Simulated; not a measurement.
**CO on a Zn(100) slab cut from the P6_3/mmc phase: a line through an energy map**

How does the energy of CO on a Zn(100) slab cut from the P6_3/mmc phase (12 atoms of substrate and one adsorbate in a 2 × 1 cell) vary with position of O13 along the second surface vector, from above Zn11, at position of O13 along the first surface vector, from above Zn11 = 0.333?

Computed with an electronic-structure code (DFT PBE+D3(BJ), scalar-relativistic, plane waves, PAW, unless a step's input says otherwise).

2 further runs of the same task are left out: 2 set aside as unsound or not needed.

## 1. Starting point

It takes space group Pm (No. 6, monoclinic). The conventional cell has a = 5.236 Å, b = 4.804 Å, c = 24.141 Å, α = 90.00°, β = 90.00°, γ = 90.00°. Around Zn (site symmetry m) lie 8 Zn at 2.62 to 2.84 Å. Zn (site symmetry m) is surrounded by 10 Zn at 2.62 to 2.84 Å. Zn (site symmetry m) is surrounded by 10 Zn at 2.62 to 2.85 Å. Only part of the 14 independent sites is listed.

Structure file:

```cif
data_structure
_symmetry_space_group_name_H-M 'P 1'
_symmetry_Int_Tables_number 1
_cell_length_a 5.2355
_cell_length_b 4.8036
_cell_length_c 24.1411
_cell_angle_alpha 90.000
_cell_angle_beta 90.000
_cell_angle_gamma 90.000
_cell_volume 607.13
loop_
_atom_site_label
_atom_site_type_symbol
_atom_site_fract_x
_atom_site_fract_y
_atom_site_fract_z
_atom_site_occupancy
Zn1 Zn 0.00000 0.75000 0.16569 1
Zn2 Zn 0.50000 0.75000 0.16569 1
Zn3 Zn 0.25000 0.25000 0.19700 1
Zn4 Zn 0.75000 0.25000 0.19700 1
Zn5 Zn 0.25000 0.75000 0.25960 1
Zn6 Zn 0.75000 0.75000 0.25960 1
Zn7 Zn 0.00000 0.25000 0.29275 1
Zn8 Zn 0.50000 0.25000 0.29275 1
Zn9 Zn 0.00000 0.75000 0.38175 1
Zn10 Zn 0.50000 0.75000 0.38175 1
Zn11 Zn 0.25000 0.25000 0.38901 1
Zn12 Zn 0.75000 0.25000 0.38901 1
O1 O 0.41667 0.25000 0.51328 1
C1 C 0.41667 0.25000 0.56092 1
```

This is the geometry of the first run shown, built on a cell relaxed beforehand with the same method.

## 2. What is varied

Atoms count from 1 in the order of the input.

CO (O end down) is moved over the surface cell at a fixed height above a rigid substrate; the origin of the map has the adsorbate above Zn11; the height is held at 3.00 Å.

First coordinate, position of O13 along the first surface vector, from above Zn11: 6 values from 0.000 to 0.833, periodic. Second coordinate, position of O13 along the second surface vector, from above Zn11: 10 values from 0.0 to 0.9, periodic.

Nothing else is relaxed. Points are written as (first, second).

The two vectors of the plane (Å): (2.618, 0.000, 0.000); (0.000, 4.804, 0.000).

## 3. Point (2/6, 0/10) of the map's two axes

A dipole layer in the vacuum cancels the field that periodic copies would set up if the slab's two faces differ.

Input file input.yaml:

```yaml
crystal:
  lattice:
    - [5.2355063994, 0.0, 0.0]
    - [0.0, 4.8035765005, 0.0]
    - [0.0, 0.0, 24.1411144134]
  atoms:
    - { symbol: Zn, position: [0.0, 0.75, 0.1656924337] }
    - { symbol: Zn, position: [0.5, 0.75, 0.1656924337] }
    - { symbol: Zn, position: [0.25, 0.25, 0.196995059] }
    - { symbol: Zn, position: [0.75, 0.25, 0.196995059] }
    - { symbol: Zn, position: [0.25, 0.75, 0.2596003094] }
    - { symbol: Zn, position: [0.75, 0.75, 0.2596003094] }
    - { symbol: Zn, position: [0.0, 0.25, 0.2927454107] }
    - { symbol: Zn, position: [0.5, 0.25, 0.2927454107] }
    - { symbol: Zn, position: [0.0, 0.75, 0.3817525344] }
    - { symbol: Zn, position: [0.5, 0.75, 0.3817525344] }
    - { symbol: Zn, position: [0.25, 0.25, 0.3890091506] }
    - { symbol: Zn, position: [0.75, 0.25, 0.3890091506] }
    - { symbol: O, position: [0.4166666667, 0.25, 0.5132784759] }
    - { symbol: C, position: [0.4166666667, 0.25, 0.5609150506] }
basis:
  ecutwfc: 420
kpoints:
  mp_grid: { grid: [5, 6, 1] }
hamiltonian:
  xc: pbe
  dispersion: d3bj
scf:
  occupations: { method: gaussian, width: 0.1 }
output:
  forces: true
  eigenvalues: true
efield:
  axis: 3
  dipole_correction: true
  ramp_width: 0.04
```

Command:

```bash
> dft run input.yaml --threads 4 --pin off --max-ram 12288MiB --backend cpu --events-out ev --progress --plain --runs-dir out
```

Log (excerpt; [...] marks lines left out):

```text
Warning: RAYON_NUM_THREADS=4 ignored (pool sized by the plan → 4); use --threads N
[...]
Pseudopotentials: kind: paw
Pseudopotential: Zn, paw, valence charge 12, recommended cutoff 420 eV (normal), Zn.paw
Pseudopotential: O, paw, valence charge 6, recommended cutoff 420 eV (normal), O.paw
Pseudopotential: C, paw, valence charge 4, recommended cutoff 420 eV (normal), C.paw
Functional definition: PBE
[...]
Crystal: 14 atoms, lattice volume = 607.129 Å³
Basis set: ecut = 420 eV, 11833 PW (Γ), exchange–correlation on 72×72×324 points (8 copies of the dense FFT grid, shifted against one another)
Bands: 93, of which v1, the nominal top of the filled ones, is band 77 counted from 1 (76 counted from 0)
Symmetry: 2 space group operations
Space group: Pm (ITA 6), of the structure as read, at distance tolerance 8.5e-5 Å
k-points: 12 of 30 (time reversal used)
[...]
SCF iter   1: F=—  HF=-40646.355828 eV  |F-HF|=—  |Δ(HF+E_count)|=         —  Δρ=3.75e-3  dr2=6.16e-1  ethr=1.77e-3  p=-0.204 e·Å  D=-6.09e-2 V/Å  ΔV_dip=1.47 eV  dr2_dipole=2.99e-1  V_vac-E_F(+/−)=5.53/4.06 eV  ⟨swp⟩=13.8  Hψ=7082  notcnv=0  defer=8
[...]
SCF iter  10: F=-40646.266855 eV  HF=-40646.266855 eV  |F-HF|=2.12e-8  |Δ(HF+E_count)|=   3.60e-8  Δρ=2.77e-6  dr2=5.81e-8  ethr=6.49e-11  p=0.011 e·Å  D=3.18e-3 V/Å  ΔV_dip=-0.08 eV  dr2_dipole=1.25e-8  V_vac-E_F(+/−)=4.17/4.24 eV  ⟨swp⟩=7.1  Hψ=5062  notcnv=0
[...]
SCF converged after 10 iterations
Free energy (F): -40646.266855 eV
[...]
E sigma→0 (E₀):  -40646.258014 eV
Entropy (-TS):   -0.017683 eV (-1.263 meV/atom)
Fermi energy:    0.744363 eV
Dipole field:    D = 0.003261 V/Å  (p = 0.010943 e·Å, saw-weighted, corrected)
Work function:   Φ+ = 4.1653 eV   Φ− = 4.2441 eV
Levels:          The Fermi level and band energies are counted from a zero that moves with the ramp; work functions are not
[...]
--- Forces (eV/Å), atoms counted from 1 ---
  atom   1  Zn    -0.00705840     0.00000000    -0.05145137
  atom   2  Zn     0.00738493     0.00000000    -0.05577620
  atom   3  Zn     0.00929485     0.00000000    -0.59128091
  atom   4  Zn    -0.00954303     0.00000000    -0.60269552
  atom   5  Zn    -0.00225692     0.00000000     0.97259143
  atom   6  Zn     0.00303267     0.00000000     0.98051263
  atom   7  Zn    -0.00261908     0.00000000    -0.15550948
  atom   8  Zn     0.00305996     0.00000000    -0.11397048
[...]
--- Band table (eV; the first three rows and the last of 12) ---
[...]
```

Run time: 23 s. Hardware: 4 threads of Arm Neoverse V2, shared host; peak memory 1.6 GiB.

This gives work function 4.17 eV (top face), 4.24 eV (bottom face); dipole along +c 0.011 e·Å per cell.

## 4. Point (2/6, 1/10) of the map's two axes

Edit input.yaml of step 3 so:

```diff
@@ -18,4 +18,4 @@
     - { symbol: Zn, position: [0.75, 0.25, 0.3890091506] }
-    - { symbol: O, position: [0.4166666667, 0.25, 0.5132784759] }
-    - { symbol: C, position: [0.4166666667, 0.25, 0.5609150506] }
+    - { symbol: O, position: [0.4166666667, 0.35, 0.5132784759] }
+    - { symbol: C, position: [0.4166666667, 0.35, 0.5609150506] }
 basis:
```

Command:

```bash
> dft run input.yaml --threads 4 --pin off --max-ram 12288MiB --backend cpu --events-out ev --progress --plain --runs-dir out
```

Log (excerpt; [...] marks lines left out):

```text
[...]
SCF converged after 10 iterations
Free energy (F): -40646.269794 eV
[...]
E sigma→0 (E₀):  -40646.260841 eV
Entropy (-TS):   -0.017907 eV (-1.279 meV/atom)
Fermi energy:    0.736800 eV
Dipole field:    D = 0.002386 V/Å  (p = 0.008006 e·Å, saw-weighted, corrected)
Work function:   Φ+ = 4.1850 eV   Φ− = 4.2426 eV
Levels:          The Fermi level and band energies are counted from a zero that moves with the ramp; work functions are not
[...]
--- Forces (eV/Å), atoms counted from 1 ---
  atom   1  Zn    -0.00626483     0.00712130    -0.05178733
  atom   2  Zn     0.00655371     0.00187226    -0.05510116
  atom   3  Zn     0.00775332    -0.00025280    -0.59186958
  atom   4  Zn    -0.00800272    -0.00532759    -0.60185377
  atom   5  Zn    -0.00235346     0.00299618     0.97164361
  atom   6  Zn     0.00307081     0.00043047     0.97881272
  atom   7  Zn    -0.00270184    -0.00629267    -0.15276620
  atom   8  Zn     0.00304083    -0.00193498    -0.11646996
[...]
--- Band table (eV; the first three rows and the last of 16) ---
[...]
```

It took 32 s on 4 threads of Arm Neoverse V2, shared host; peak memory 1.7 GiB.

This gives work function 4.19 eV (top face), 4.24 eV (bottom face); dipole along +c 0.008 e·Å per cell.

## 5. Grid point (2/6, 2/10) of the map's two axes

Edit input.yaml of step 4 so:

```diff
@@ -18,4 +18,4 @@
     - { symbol: Zn, position: [0.75, 0.25, 0.3890091506] }
-    - { symbol: O, position: [0.4166666667, 0.35, 0.5132784759] }
-    - { symbol: C, position: [0.4166666667, 0.35, 0.5609150506] }
+    - { symbol: O, position: [0.4166666667, 0.45, 0.5132784759] }
+    - { symbol: C, position: [0.4166666667, 0.45, 0.5609150506] }
 basis:
```

Command:

```bash
> dft run input.yaml --threads 4 --pin off --max-ram 12288MiB --backend cpu --events-out ev --progress --plain --runs-dir out
```

Log (excerpt; [...] marks lines left out):

```text
[...]
SCF converged after 10 iterations
Free energy (F): -40646.277012 eV
[...]
E sigma→0 (E₀):  -40646.267806 eV
Entropy (-TS):   -0.018412 eV (-1.315 meV/atom)
Fermi energy:    0.720267 eV
Dipole field:    D = 0.000432 V/Å  (p = 0.001448 e·Å, saw-weighted, corrected)
Work function:   Φ+ = 4.2281 eV   Φ− = 4.2385 eV
Levels:          The Fermi level and band energies are counted from a zero that moves with the ramp; work functions are not
[...]
--- Forces (eV/Å), atoms counted from 1 ---
  atom   1  Zn    -0.00426553     0.01177102    -0.05248944
  atom   2  Zn     0.00447455     0.00359020    -0.05318076
  atom   3  Zn     0.00396469    -0.00084942    -0.59313095
  atom   4  Zn    -0.00422472    -0.00880599    -0.59970615
  atom   5  Zn    -0.00252900     0.00488531     0.96902118
  atom   6  Zn     0.00309871     0.00076136     0.97430042
  atom   7  Zn    -0.00287227    -0.01026929    -0.14605930
  atom   8  Zn     0.00295544    -0.00331766    -0.12284206
[...]
--- Band table (eV; the first three rows and the last of 16) ---
[...]
```

Wall time 32 s (4 threads of Arm Neoverse V2, shared host); peak memory 1.7 GiB.

From the log: work function 4.23 eV.

## 6. Grid point (2/6, 3/10) of the map's two axes

Edit input.yaml of step 5 so:

```diff
@@ -18,4 +18,4 @@
     - { symbol: Zn, position: [0.75, 0.25, 0.3890091506] }
-    - { symbol: O, position: [0.4166666667, 0.45, 0.5132784759] }
-    - { symbol: C, position: [0.4166666667, 0.45, 0.5609150506] }
+    - { symbol: O, position: [0.4166666667, 0.55, 0.5132784759] }
+    - { symbol: C, position: [0.4166666667, 0.55, 0.5609150506] }
 basis:
```

Command:

```bash
> dft run input.yaml --threads 4 --pin off --max-ram 12288MiB --backend cpu --events-out ev --progress --plain --runs-dir out
```

Log (excerpt; [...] marks lines left out):

```text
Warning: RAYON_NUM_THREADS=4 ignored (pool sized by the plan → 4); use --threads N
[...]
[... 5 set-up lines as earlier in the session ...]
[...]
Crystal: 14 atoms, lattice volume = 607.129 Å³
Basis set: ecut = 420 eV, 11833 PW (Γ), exchange–correlation on 72×72×324 points (8 copies of the dense FFT grid, shifted against one another)
Bands: 93, of which v1, the nominal top of the filled ones, is band 77 counted from 1 (76 counted from 0)
Symmetry: 1 space group operations
Space group: P1 (ITA 1), of the structure as read, at distance tolerance 8.5e-5 Å
k-points: 16 of 30 (time reversal used)
[...]
SCF converged after 10 iterations
Free energy (F): -40646.285077 eV
[...]
E sigma→0 (E₀):  -40646.275633 eV
Entropy (-TS):   -0.018888 eV (-1.349 meV/atom)
Fermi energy:    0.706259 eV
Dipole field:    D = -0.001337 V/Å  (p = -0.004484 e·Å, saw-weighted, corrected)
Work function:   Φ+ = 4.2651 eV   Φ− = 4.2328 eV
Levels:          The Fermi level and band energies are counted from a zero that moves with the ramp; work functions are not
[...]
--- Forces (eV/Å), atoms counted from 1 ---
  atom   1  Zn    -0.00192592     0.01192346    -0.05303877
  atom   2  Zn     0.00204683     0.00410777    -0.05053603
  atom   3  Zn    -0.00024869    -0.00125658    -0.59423950
  atom   4  Zn    -0.00003743    -0.00892606    -0.59719168
  atom   5  Zn    -0.00259460     0.00485029     0.96556017
  atom   6  Zn     0.00299424     0.00075412     0.96881172
  atom   7  Zn    -0.00300938    -0.01025537    -0.13870878
  atom   8  Zn     0.00279942    -0.00340444    -0.13043272
[...]
--- Band table (eV; the first three rows and the last of 16) ---
[...]
```

Wall time 32 s (4 threads of Arm Neoverse V2, shared host); peak memory 1.7 GiB.

Read from this run: work function 4.27 eV (top face), 4.23 eV (bottom face).

## 7. The run at (2/6, 4/10) of the map's two axes

Edit input.yaml of step 6 so:

```diff
@@ -18,4 +18,4 @@
     - { symbol: Zn, position: [0.75, 0.25, 0.3890091506] }
-    - { symbol: O, position: [0.4166666667, 0.55, 0.5132784759] }
-    - { symbol: C, position: [0.4166666667, 0.55, 0.5609150506] }
+    - { symbol: O, position: [0.4166666667, 0.65, 0.5132784759] }
+    - { symbol: C, position: [0.4166666667, 0.65, 0.5609150506] }
 basis:
```

Command:

```bash
> dft run input.yaml --threads 4 --pin off --max-ram 12288MiB --backend cpu --events-out ev --progress --plain --runs-dir out
```

Log (excerpt; [...] marks lines left out):

```text
Warning: RAYON_NUM_THREADS=4 ignored (pool sized by the plan → 4); use --threads N
[...]
[... 5 set-up lines as earlier in the session ...]
[...]
Crystal: 14 atoms, lattice volume = 607.129 Å³
Basis set: ecut = 420 eV, 11833 PW (Γ), exchange–correlation on 72×72×324 points (8 copies of the dense FFT grid, shifted against one another)
Bands: 93, of which v1, the nominal top of the filled ones, is band 77 counted from 1 (76 counted from 0)
[... 2 set-up lines as earlier in the session ...]
k-points: 16 of 30 (time reversal used)
[...]
SCF converged after 10 iterations
Free energy (F): -40646.291000 eV
[...]
E sigma→0 (E₀):  -40646.281410 eV
Entropy (-TS):   -0.019180 eV (-1.370 meV/atom)
Fermi energy:    0.699966 eV
Dipole field:    D = -0.002245 V/Å  (p = -0.007533 e·Å, saw-weighted, corrected)
Work function:   Φ+ = 4.2822 eV   Φ− = 4.2280 eV
Levels:          The Fermi level and band energies are counted from a zero that moves with the ramp; work functions are not
[...]
--- Forces (eV/Å), atoms counted from 1 ---
  atom   1  Zn    -0.00011059     0.00739270    -0.05325685
  atom   2  Zn     0.00017072     0.00272921    -0.04819415
  atom   3  Zn    -0.00330907    -0.00092746    -0.59485872
  atom   4  Zn     0.00299072    -0.00553804    -0.59527085
  atom   5  Zn    -0.00251640     0.00295258     0.96270292
  atom   6  Zn     0.00280013     0.00044257     0.96455463
  atom   7  Zn    -0.00306328    -0.00628438    -0.13347965
  atom   8  Zn     0.00264346    -0.00208927    -0.13639387
[...]
--- Band table (eV; the first three rows and the last of 16) ---
[...]
```

Wall time 32 s (4 threads of Arm Neoverse V2, shared host); peak memory 1.7 GiB.

Read from this run: work function 4.28 eV (top face), 4.23 eV (bottom face); dipole along +c -0.008 e·Å per cell.

## 8. Point (2/6, 5/10) of the map's two axes

Edit input.yaml of step 7 so:

```diff
@@ -18,4 +18,4 @@
     - { symbol: Zn, position: [0.75, 0.25, 0.3890091506] }
-    - { symbol: O, position: [0.4166666667, 0.65, 0.5132784759] }
-    - { symbol: C, position: [0.4166666667, 0.65, 0.5609150506] }
+    - { symbol: O, position: [0.4166666667, 0.75, 0.5132784759] }
+    - { symbol: C, position: [0.4166666667, 0.75, 0.5609150506] }
 basis:
```

Command:

```bash
> dft run input.yaml --threads 4 --pin off --max-ram 12288MiB --backend cpu --events-out ev --progress --plain --runs-dir out
```

Log (excerpt; [...] marks lines left out):

```text
Warning: RAYON_NUM_THREADS=4 ignored (pool sized by the plan → 4); use --threads N
[...]
[... 5 set-up lines as earlier in the session ...]
[...]
Crystal: 14 atoms, lattice volume = 607.129 Å³
Basis set: ecut = 420 eV, 11833 PW (Γ), exchange–correlation on 72×72×324 points (8 copies of the dense FFT grid, shifted against one another)
Bands: 93, of which v1, the nominal top of the filled ones, is band 77 counted from 1 (76 counted from 0)
[... 2 set-up lines as earlier in the session ...]
k-points: 12 of 30 (time reversal used)
[...]
SCF converged after 10 iterations
Free energy (F): -40646.293125 eV
[...]
E sigma→0 (E₀):  -40646.283488 eV
Entropy (-TS):   -0.019274 eV (-1.377 meV/atom)
Fermi energy:    0.698704 eV
Dipole field:    D = -0.002461 V/Å  (p = -0.008258 e·Å, saw-weighted, corrected)
Work function:   Φ+ = 4.2856 eV   Φ− = 4.2262 eV
Levels:          The Fermi level and band energies are counted from a zero that moves with the ramp; work functions are not
[...]
--- Forces (eV/Å), atoms counted from 1 ---
  atom   1  Zn     0.00057164     0.00000000    -0.05329041
  atom   2  Zn    -0.00053227     0.00000000    -0.04724579
  atom   3  Zn    -0.00440329     0.00000000    -0.59504576
  atom   4  Zn     0.00407023     0.00000000    -0.59455266
  atom   5  Zn    -0.00245469     0.00000000     0.96161594
  atom   6  Zn     0.00269925     0.00000000     0.96297157
  atom   7  Zn    -0.00308368     0.00000000    -0.13164692
  atom   8  Zn     0.00258427     0.00000000    -0.13863821
[...]
--- Band table (eV; the first three rows and the last of 12) ---
[...]
```

Run time: 22 s. Hardware: 4 threads of Arm Neoverse V2, shared host; peak memory 1.5 GiB.

From the log: work function 4.29 eV (top face), 4.23 eV (bottom face); dipole along +c -0.008 e·Å per cell.

## 9. What came out

```
position of O13 along the second surface vector, from above Zn11  step  energy (meV)  slope (meV per unit fraction)  work function of the top face (eV)  dipole moment (e·Å)
                                                             0.0     3          26.3                              0                               4.165                0.011
                                                             0.1     4          23.3                            −56                               4.185                0.008
                                                             0.2     5          16.1                            −82                               4.228                0.001
                                                             0.3     6           8.0                            −74                               4.265               −0.004
                                                             0.4     7           2.1                            −42                               4.282               −0.007
                                                             0.5     8           0.0                              0                               4.286               −0.008
                                                             0.6     –           2.1                             42                               4.282               −0.007
                                                             0.7     –           8.0                             74                               4.265               −0.004
                                                             0.8     –          16.1                             82                               4.228                0.001
                                                             0.9     –          23.3                             56                               4.185                0.008
```

Energies count from the lowest point of the line. Rows without a step come from runs not printed here or follow by symmetry. Slopes come from the forces (and the stress, where the cell changes), not from differences of energies.

What this shows: Along the line the energy is lowest at 0.5. A fit to energies and slopes at the lowest point and its two neighbours puts the minimum at 0.50, with a curvature of about 430 meV per (unit fraction)². The highest point computed, at 0.0, lies 26.3 meV above the lowest. This is one cut through a surface in two coordinates; the map's lowest point lies off it. The host is rigid and the atom is kept to this plane, so wells and barriers of the map are not those of diffusion. Spin polarisation is off in the runs that give these values; a magnetic solution could lie lower.
